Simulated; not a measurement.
# MgSe (F-43m): how far a G0W0 gap depends on its settings

How well converged is a G0W0 gap of MgSe (database structure)?

Program: an electronic-structure code. G0W0, plane waves. The values are computed, spin-unpolarised, and not measurements.

## (1) The cell

The cell was relaxed beforehand with r2SCAN.

It is cubic, F-43m (No. 216); conventional cell a = 5.947 Å, 26.29 Å³ an atom. Around Mg lie 4 Se at 2.58 Å; around Se lie 4 Mg at 2.58 Å.

The structure in full:

```xyz
2
Lattice="0.0000 2.9735 2.9735 2.9735 0.0000 2.9735 2.9735 2.9735 0.0000" Properties=species:S:1:pos:R:3 pbc="T T T"
Mg    0.0000    0.0000    0.0000
Se    1.4868    1.4868    1.4868
```

## (2) From LDA, 120 empty bands, 150 eV

Contents of input.yaml:

```yaml
crystal:
  lattice:
    - [0.0, 2.97354065, 2.97354065]
    - [2.97354065, 0.0, 2.97354065]
    - [2.97354065, 2.97354065, 0.0]
  atoms:
    - { symbol: Mg, position: [0.0, 0.0, 0.0] }
    - { symbol: Se, position: [0.25, 0.25, 0.25] }
kpoints:
  mp_grid: { grid: [4, 4, 4] }
hamiltonian:
  xc: lda
scf:
  occupations: { method: fixed }
gw:
  n_empty_bands: 120
  ecut_chi: 150
  qp_bands: [v1, c1]
  qp_kpoints: band_edges
  screening: { model: contour_deformation }
```

Launch:

```sh
> dft run input.yaml --threads 4 --pin off --max-ram 4608MiB --backend cpu --events-out ev --progress --plain --runs-dir out
```

The log of the run:

```text
Warning: RAYON_NUM_THREADS=4 ignored (pool sized by the plan → 4); use --threads N
Engine: dft, aarch64-unknown-linux-gnu
Pseudopotentials: kind: paw
Pseudopotential: Mg, paw, valence charge 10, recommended cutoff 420 eV (normal), Mg.paw
Pseudopotential: Se, paw, valence charge 16, recommended cutoff 420 eV (normal), Se.paw
Functional definition: SPW92
  exchange = slater_x
  correlation = pw_c
Crystal: 2 atoms, lattice volume = 52.584 Å³
Basis set: ecut = 420 eV, 965 PW (Γ)
Bands: 17, of which v1, the nominal top of the filled ones, is band 13 counted from 1 (12 counted from 0)
Symmetry: 24 space group operations
Space group: F-43m (ITA 216), of the structure as read, at distance tolerance 3.7e-5 Å
k-points: 8 of 64 (time reversal used)
Non-local potential: Mg, projectors of the file, l = 0: 3, l = 1: 2, l = 2: 1
Non-local potential: Se, projectors of the file, l = 0: 2, l = 1: 2, l = 2: 3, l = 3: 1
PAW form: soft (Blöchl's): semilocal exchange-correlation on the pseudo side does not see the compensation charge
PAW frozen core: Mg, regenerated for the run's functional, and the local potential with it (the file was generated under x = pbe(κ = 0.804, μ = 0.2195149727645171), c = pbe(β = 0.06672455060314922))
PAW frozen core: Se, regenerated for the run's functional, and the local potential with it (the file was generated under x = pbe(κ = 0.804, μ = 0.2195149727645171), c = pbe(β = 0.06672455060314922))
PAW one-centre angular grid: Mg, 110 points (default); XC on 64 Gauss nodes
PAW one-centre angular grid: Se, 590 points (default); XC on 64 Gauss nodes
Initial density: superposition of atomic densities (neutral atoms: chi_scale 0, normalization atom), corrected by the library's trained network
Initial wavefunctions: pseudopotential atomic-orbital guess
Functional: x = slater, c = lda
SCF iter   1: F=—  HF=-7287.306527 eV  |F-HF|=—  |Δ(HF+E_count)|=         —  Δρ=5.15e-3  dr2=5.17e-3  ethr=1.77e-3  ⟨swp⟩=5.0  Hψ=593  notcnv=0  defer=13
preconditioner: auto → none  [insulator: Δε(μ)=2.370 eV  Ē_g=10.502 eV  n_scr=14 (ndim 8)  ℏωp=14.5 eV  f_vac=0.120  ε∞_Penn≈2.9]
SCF iter   2: F=—  HF=-7287.301816 eV  |F-HF|=—  |Δ(HF+E_count)|=   4.71e-3  Δρ=2.04e-3  dr2=9.90e-4  ethr=1.99e-5  ⟨swp⟩=2.0  Hψ=323  notcnv=0  defer=13
SCF iter   3: F=—  HF=-7287.301416 eV  |F-HF|=—  |Δ(HF+E_count)|=   4.00e-4  Δρ=4.50e-4  dr2=7.73e-5  ethr=3.81e-6  ⟨swp⟩=2.0  Hψ=259  notcnv=0  defer=13
SCF iter   4: F=—  HF=-7287.301381 eV  |F-HF|=—  |Δ(HF+E_count)|=   3.51e-5  Δρ=1.17e-4  dr2=6.10e-6  ethr=2.97e-7  ⟨swp⟩=2.0  Hψ=250  notcnv=0  defer=9
SCF iter   5: F=—  HF=-7287.301380 eV  |F-HF|=—  |Δ(HF+E_count)|=   1.49e-6  Δρ=2.89e-5  dr2=4.17e-7  ethr=2.34e-8  ⟨swp⟩=2.2  Hψ=242  notcnv=0  defer=7
SCF iter   6: F=-7287.301380 eV  HF=-7287.301380 eV  |F-HF|=2.12e-9  |Δ(HF+E_count)|=   1.16e-7  Δρ=3.86e-6  dr2=5.61e-9  ethr=3.85e-10  ⟨swp⟩=4.9  Hψ=514  notcnv=0
SCF 1 converged in 6 iterations: F = -7287.301380 eV  dr2 = 5.61e-9
NSCF: frozen V_eff on 8 k-points
G₀W₀ screening: q 1/8
G₀W₀ screening: q 2/8 (q-point 5)
G₀W₀ screening: q 3/8 (q-point 6)
G₀W₀ screening: q 4/8 (q-point 2)
G₀W₀ screening: q 5/8 (q-point 4)
G₀W₀ screening: q 6/8 (q-point 8)
G₀W₀ screening: q 7/8 (q-point 3)
G₀W₀ screening: q 8/8 (q-point 7)
G₀W₀ self-energy: k 1/5
G₀W₀ self-energy: k 2/5
G₀W₀ self-energy: k 3/5
G₀W₀ self-energy: k 4/5
G₀W₀ self-energy: k 5/5
NSCF: frozen V_eff on 1 k-points
SCF converged after 6 iterations
Free energy (F): -7287.301380 eV
Harris-Foulkes:  -7287.301380 eV  (|F-HF|=2.12e-9)
Internal energy: -7287.301380 eV  (E = F + TS)
E sigma→0 (E₀):  -7287.301380 eV
Fermi energy:    3.928440 eV
--- Per-component energies (eV) ---
  E_band       = -780.161900
  E_kinetic    = 196.587353
  E_local      = -4417.919415  (includes V_loc(G=0)·N_el)
  E_nonlocal   = -493.841454
  E_hartree    = 1943.029721
  E_xc         = -133.068134
  E_vxc        = -136.829170  (∫ρ·V_xc dr)
  E_paw        = -2097.747735  (= ΣΔE_a)
  E_vpaw       = 185.779544  (= ΣTr[D̂ρ^β])
  E_aug_tail   = -0.000590  (compensation charges beyond the density's cutoff)
  E_ewald      = -2286.708966
  E_core_change = 2.367842  (= ΣΔE_core)
  E_smearing   = -0.000000  (= −TS)
  E_closure    = 0.000000  (closes the sum)
  Σ components = -7287.301380   (vs F -7287.301380, Δ=0.00e0)
--- Band table (eV; the first three rows and the last of 8) ---
  k-point 0: bands = ["-69.7646", "-41.7930", "-41.7930", "-41.7930", "-41.7885", "-41.7885", "-37.1908", "-37.1908", "-37.1908", "-7.7462", "3.9284", "3.9284", "3.9284", "6.2989", "10.9163", "10.9163", "10.9163"]
  k-point 1: bands = ["-69.7646", "-41.7929", "-41.7929", "-41.7928", "-41.7885", "-41.7885", "-37.1917", "-37.1909", "-37.1909", "-7.4856", "1.9038", "3.7306", "3.7306", "7.8815", "10.9231", "11.1766", "11.1766"]
  k-point 2: bands = ["-69.7646", "-41.7928", "-41.7928", "-41.7926", "-41.7885", "-41.7885", "-37.1926", "-37.1911", "-37.1911", "-7.1875", "0.6680", "3.5587", "3.5587", "7.9364", "10.7383", "10.7383", "11.8963"]
  k-point 7: bands = ["-69.7646", "-41.7928", "-41.7927", "-41.7926", "-41.7886", "-41.7885", "-37.1924", "-37.1917", "-37.1915", "-6.9996", "1.4062", "2.0185", "2.5043", "8.9836", "10.9075", "11.2785", "11.4799"]
--- G₀W₀: contour deformation, 6 samples at zero and on the imaginary axis and 2 off it, 64 q-points, 120 empty bands' worth ---
  eigenvalues of the whole cell's RPA ε∞ on this k-mesh (on a slab, of 1 + 4πα/V) = 5.4299, 5.4299, 5.4299; static W/v taken at q = 0 is 0.184164
  bands read: the sum over 133 bands ends inside a degenerate multiplet in 3 slots, whose members it reads at an even weight; the widest, k=1: bands 133 to 134 (counted from 1) at 1/2 each
  gw.qp_kpoints: band_edges: 5 of 8 stored k-points solved, in 1 pass; an edge of the gap read off the rows below is read off those points alone
    valence top: of the k-points left out ik 3 came nearest to being solved in a further pass, in band 13 (counted from 1, as in the quasiparticle table): it holds the edge there only if its correction is more favourable than any solved in that band by at least 0.627 eV; those differ by 0.087 eV
    conduction bottom: of the k-points left out ik 3 came nearest to being solved in a further pass, in band 14 (counted from 1, as in the quasiparticle table): it holds the edge there only if its correction is more favourable than any solved in that band by at least 1.811 eV; those differ by 0.267 eV
    ik  band        ε_KS         Σx   Σc(E_QP)       V_xc       Z   E_QP_lin       E_QP  E_QP is
     0    13      3.9284   -17.5035     1.8435   -14.8380  0.7639     3.0940     3.1065  root
     0    14      6.2989    -6.7683    -3.5618   -11.0322  0.8001     7.0083     7.0010  root
     1    13      3.7306   -17.3946     1.8969   -14.6612  0.7622     2.8809     2.8943  root
     1    14      7.8815    -6.8189    -3.7559   -11.2974  0.7929     8.6128     8.6041  root
     2    13      3.5587   -17.3522     1.9604   -14.5396  0.7605     2.6922     2.7065  root
     2    14      7.9364    -5.9549    -3.7830   -10.4727  0.7965     8.6800     8.6711  root
     5    13      3.5360   -17.2836     1.9485   -14.4852  0.7605     2.6721     2.6862  root
     5    14      9.2712    -5.6065    -4.0306   -10.3771  0.7877    10.0215    10.0111  root
     6    13      2.8068   -16.8122     2.1865   -13.7164  0.7532     1.8794     1.8975  root
     6    14      7.1863    -4.0494    -3.4997    -8.0223  0.8018     7.6629     7.6595  root
```

Wall time 8.1 s (4 threads of Arm Neoverse V2, shared host); peak memory 0.48 GiB.

On its 4×4×4 mesh the gap goes from 2.37 eV (LDA) to 3.89 eV, a shift of +1.52 eV, with 120 empty bands and a screening cutoff of 150 eV. The renormalisation factors Z of the two edge bands lie between 0.75 and 0.80.

## (3) From PBE, 60 empty bands, 80 eV

Changes to input.yaml since step 2:

```diff
@@ -11,3 +11,3 @@
 hamiltonian:
-  xc: lda
+  xc: pbe
 scf:
@@ -15,4 +15,4 @@
 gw:
-  n_empty_bands: 120
-  ecut_chi: 150
+  n_empty_bands: 60
+  ecut_chi: 80
   qp_bands: [v1, c1]
```

Launch:

```sh
> dft run input.yaml --threads 4 --pin off --max-ram 4608MiB --backend cpu --events-out ev --progress --plain --runs-dir out
```

The log of the run:

```text
Warning: RAYON_NUM_THREADS=4 ignored (pool sized by the plan → 4); use --threads N
[... 4 set-up lines as earlier in the session ...]
Functional definition: PBE
  parameter kappa = 0.804
  parameter beta = 0.06672455060314922
  exchange = pbe_x(kappa = kappa, mu = beta*pi^2/3)
  correlation = pbe_c(beta = beta)
Crystal: 2 atoms, lattice volume = 52.584 Å³
Basis set: ecut = 420 eV, 965 PW (Γ)
Bands: 17, of which v1, the nominal top of the filled ones, is band 13 counted from 1 (12 counted from 0)
[... 2 set-up lines as earlier in the session ...]
k-points: 8 of 64 (time reversal used)
[... 7 set-up lines as earlier in the session ...]
Functional: x = pbe(κ = 0.804, μ = 0.2195149727645171), c = pbe(β = 0.06672455060314922)
SCF iter   1: F=—  HF=-7395.367111 eV  |F-HF|=—  |Δ(HF+E_count)|=         —  Δρ=4.84e-4  dr2=7.87e-5  ethr=1.77e-3  ⟨swp⟩=4.9  Hψ=590  notcnv=0  defer=11
preconditioner: auto → none  [insulator: Δε(μ)=2.640 eV  Ē_g=10.625 eV  n_scr=14 (ndim 8)  ℏωp=14.5 eV  f_vac=0.120  ε∞_Penn≈2.9]
SCF iter   2: F=—  HF=-7395.366602 eV  |F-HF|=—  |Δ(HF+E_count)|=   5.09e-4  Δρ=3.03e-4  dr2=5.26e-5  ethr=3.03e-7  ⟨swp⟩=3.0  Hψ=347  notcnv=0  defer=13
SCF iter   3: F=—  HF=-7395.366575 eV  |F-HF|=—  |Δ(HF+E_count)|=   2.72e-5  Δρ=1.85e-4  dr2=1.29e-5  ethr=2.02e-7  ⟨swp⟩=2.2  Hψ=219  notcnv=0  defer=13
SCF iter   4: F=—  HF=-7395.366567 eV  |F-HF|=—  |Δ(HF+E_count)|=   7.60e-6  Δρ=5.29e-5  dr2=7.55e-7  ethr=4.94e-8  ⟨swp⟩=2.0  Hψ=253  notcnv=0  defer=15
SCF iter   5: F=—  HF=-7395.366568 eV  |F-HF|=—  |Δ(HF+E_count)|=   7.06e-7  Δρ=4.11e-5  dr2=8.59e-7  ethr=2.91e-9  ⟨swp⟩=2.0  Hψ=192  notcnv=0  defer=15
SCF iter   6: F=—  HF=-7395.366567 eV  |F-HF|=—  |Δ(HF+E_count)|=   4.32e-7  Δρ=2.06e-5  dr2=2.03e-7  ethr=2.91e-9  ⟨swp⟩=3.0  Hψ=242  notcnv=0  defer=15
SCF iter   7: F=-7395.366567 eV  HF=-7395.366567 eV  |F-HF|=8.82e-11  |Δ(HF+E_count)|=   1.41e-7  Δρ=6.72e-7  dr2=1.46e-10  ethr=3.85e-10  ⟨swp⟩=6.6  Hψ=535  notcnv=0
SCF 1 converged in 7 iterations: F = -7395.366567 eV  dr2 = 1.46e-10
NSCF: frozen V_eff on 8 k-points
G₀W₀ screening: q 1/8
G₀W₀ screening: q 2/8 (q-point 5)
G₀W₀ screening: q 3/8 (q-point 6)
G₀W₀ screening: q 4/8 (q-point 2)
G₀W₀ screening: q 5/8 (q-point 4)
G₀W₀ screening: q 6/8 (q-point 8)
G₀W₀ screening: q 7/8 (q-point 3)
G₀W₀ screening: q 8/8 (q-point 7)
G₀W₀ self-energy: k 1/5
G₀W₀ self-energy: k 2/5
G₀W₀ self-energy: k 3/5
G₀W₀ self-energy: k 4/5
G₀W₀ self-energy: k 5/5
NSCF: frozen V_eff on 1 k-points
SCF converged after 7 iterations
Free energy (F): -7395.366567 eV
Harris-Foulkes:  -7395.366567 eV  (|F-HF|=8.82e-11)
Internal energy: -7395.366567 eV  (E = F + TS)
E sigma→0 (E₀):  -7395.366567 eV
Fermi energy:    4.178259 eV
--- Per-component energies (eV) ---
  E_band       = -772.622362
  E_kinetic    = 195.916136
  E_local      = -4409.470493  (includes V_loc(G=0)·N_el)
  E_nonlocal   = -501.295065
  E_hartree    = 1943.515316
  E_xc         = -134.136909
  E_vxc        = -136.798928  (∫ρ·V_xc dr)
  E_paw        = -2203.186003  (= ΣΔE_a)
  E_vpaw       = 191.996538  (= ΣTr[D̂ρ^β])
  E_aug_tail   = -0.000583  (compensation charges beyond the density's cutoff)
  E_ewald      = -2286.708966
  E_smearing   = -0.000000  (= −TS)
  E_closure    = 0.000000  (closes the sum)
  Σ components = -7395.366567   (vs F -7395.366567, Δ=0.00e0)
--- Band table (eV; the first three rows and the last of 8) ---
  k-point 0: bands = ["-70.2130", "-41.3171", "-41.3171", "-41.3171", "-41.3127", "-41.3127", "-36.9669", "-36.9669", "-36.9669", "-7.4235", "4.1783", "4.1783", "4.1783", "6.8194", "11.3001", "11.3001", "11.3001"]
  k-point 1: bands = ["-70.2130", "-41.3170", "-41.3170", "-41.3169", "-41.3127", "-41.3127", "-36.9678", "-36.9671", "-36.9671", "-7.1624", "2.2108", "3.9838", "3.9838", "8.3561", "11.3439", "11.5581", "11.5581"]
  k-point 2: bands = ["-70.2130", "-41.3170", "-41.3170", "-41.3168", "-41.3127", "-41.3127", "-36.9687", "-36.9672", "-36.9672", "-6.8635", "0.9793", "3.8142", "3.8142", "8.4047", "11.1147", "11.1147", "12.3560"]
  k-point 7: bands = ["-70.2130", "-41.3169", "-41.3168", "-41.3167", "-41.3128", "-41.3127", "-36.9685", "-36.9678", "-36.9676", "-6.6747", "1.7042", "2.3081", "2.7886", "9.3806", "11.3112", "11.7171", "11.8891"]
--- G₀W₀: contour deformation, 6 samples at zero and on the imaginary axis and 2 off it, 64 q-points, 60 empty bands' worth ---
  eigenvalues of the whole cell's RPA ε∞ on this k-mesh (on a slab, of 1 + 4πα/V) = 4.9624, 4.9624, 4.9624; static W/v taken at q = 0 is 0.201514
  gw.qp_kpoints: band_edges: 5 of 8 stored k-points solved, in 1 pass; an edge of the gap read off the rows below is read off those points alone
    valence top: of the k-points left out ik 3 came nearest to being solved in a further pass, in band 13 (counted from 1, as in the quasiparticle table): it holds the edge there only if its correction is more favourable than any solved in that band by at least 0.615 eV; those differ by 0.146 eV
    conduction bottom: of the k-points left out ik 3 came nearest to being solved in a further pass, in band 14 (counted from 1, as in the quasiparticle table): it holds the edge there only if its correction is more favourable than any solved in that band by at least 1.709 eV; those differ by 0.324 eV
    ik  band        ε_KS         Σx   Σc(E_QP)       V_xc       Z   E_QP_lin       E_QP  E_QP is
     0    13      4.1783   -17.4886     2.1323   -14.5554  0.7709     3.3668     3.3774  root
     0    14      6.8194    -6.6506    -3.3317   -10.4932  0.8059     7.3338     7.3304  root
     1    13      3.9838   -17.3844     2.1763   -14.3818  0.7692     3.1461     3.1576  root
     1    14      8.3561    -6.6883    -3.5130   -10.7750  0.7990     8.9345     8.9298  root
     2    13      3.8142   -17.3426     2.2316   -14.2610  0.7675     2.9515     2.9642  root
     2    14      8.4047    -5.8881    -3.5544   -10.0040  0.8021     8.9708     8.9663  root
     5    13      3.7926   -17.2782     2.2191   -14.2090  0.7675     2.9298     2.9424  root
     5    14      9.7079    -5.4912    -3.7909    -9.8642  0.7939    10.2955    10.2900  root
     6    13      3.0755   -16.8215     2.4250   -13.4494  0.7603     2.1108     2.1285  root
     6    14      7.6149    -4.0206    -3.3202    -7.5989  0.8071     7.8738     7.8729  root
```

Wall time 2.6 s (4 threads of Arm Neoverse V2, shared host); peak memory 0.36 GiB.

With 60 empty bands and 80 eV for the screening, the 4×4×4 mesh shows 2.64 eV for PBE and 3.95 eV for the quasiparticles (+1.31 eV). The renormalisation factors Z of the two edge bands lie between 0.76 and 0.81.

## (4) From PBE, 30 empty bands, 10 eV

Changes to input.yaml since step 3:

```diff
@@ -15,4 +15,4 @@
 gw:
-  n_empty_bands: 60
-  ecut_chi: 80
+  n_empty_bands: 30
+  ecut_chi: 10
   qp_bands: [v1, c1]
```

Launch:

```sh
> dft run input.yaml --threads 4 --pin off --max-ram 4608MiB --backend cpu --events-out ev --progress --plain --runs-dir out
```

The log of the run, cut to the lines that bear on the results:

```text
Warning: RAYON_NUM_THREADS=4 ignored (pool sized by the plan → 4); use --threads N
[...]
[... 4 set-up lines as earlier in the session ...]
[...]
Crystal: 2 atoms, lattice volume = 52.584 Å³
Basis set: ecut = 420 eV, 965 PW (Γ)
Bands: 17, of which v1, the nominal top of the filled ones, is band 13 counted from 1 (12 counted from 0)
[... 2 set-up lines as earlier in the session ...]
k-points: 8 of 64 (time reversal used)
[...]
SCF iter   1: F=—  HF=-7395.367111 eV  |F-HF|=—  |Δ(HF+E_count)|=         —  Δρ=4.84e-4  dr2=7.87e-5  ethr=1.77e-3  ⟨swp⟩=4.9  Hψ=590  notcnv=0  defer=11
[...]
    ik  band        ε_KS         Σx   Σc(E_QP)       V_xc       Z   E_QP_lin       E_QP  E_QP is
     0    13      4.1783   -17.4886     2.4955   -14.5554  0.8060     3.7378     3.7406  root
     0    14      6.8194    -6.6506    -3.0588   -10.4932  0.8192     7.6111     7.6033  root
     1    13      3.9838   -17.3844     2.5415   -14.3818  0.8036     3.5196     3.5228  root
     1    14      8.3561    -6.6883    -3.1896   -10.7750  0.8144     9.2647     9.2532  root
     2    13      3.8142   -17.3426     2.5983   -14.2610  0.8014     3.3272     3.3308  root
     2    14      8.4047    -5.8881    -3.2172   -10.0040  0.8159     9.3148     9.3035  root
     5    13      3.7926   -17.2782     2.5853   -14.2090  0.8013     3.3050     3.3086  root
     5    14      9.7079    -5.4912    -3.4441    -9.8642  0.8084    10.6507    10.6368  root
     6    13      3.0755   -16.8215     2.7835   -13.4494  0.7912     2.4809     2.4869  root
     6    14      7.6149    -4.0206    -3.1484    -7.5989  0.8159     8.0471     8.0448  root
```

It took 1.4 s on 4 threads of Arm Neoverse V2, shared host; peak memory 0.31 GiB.

The run ends with 3.86 eV on its mesh, which is not to be quoted. The screening cutoff is far too low to describe local fields.

(Continued in part 2 of 2.)
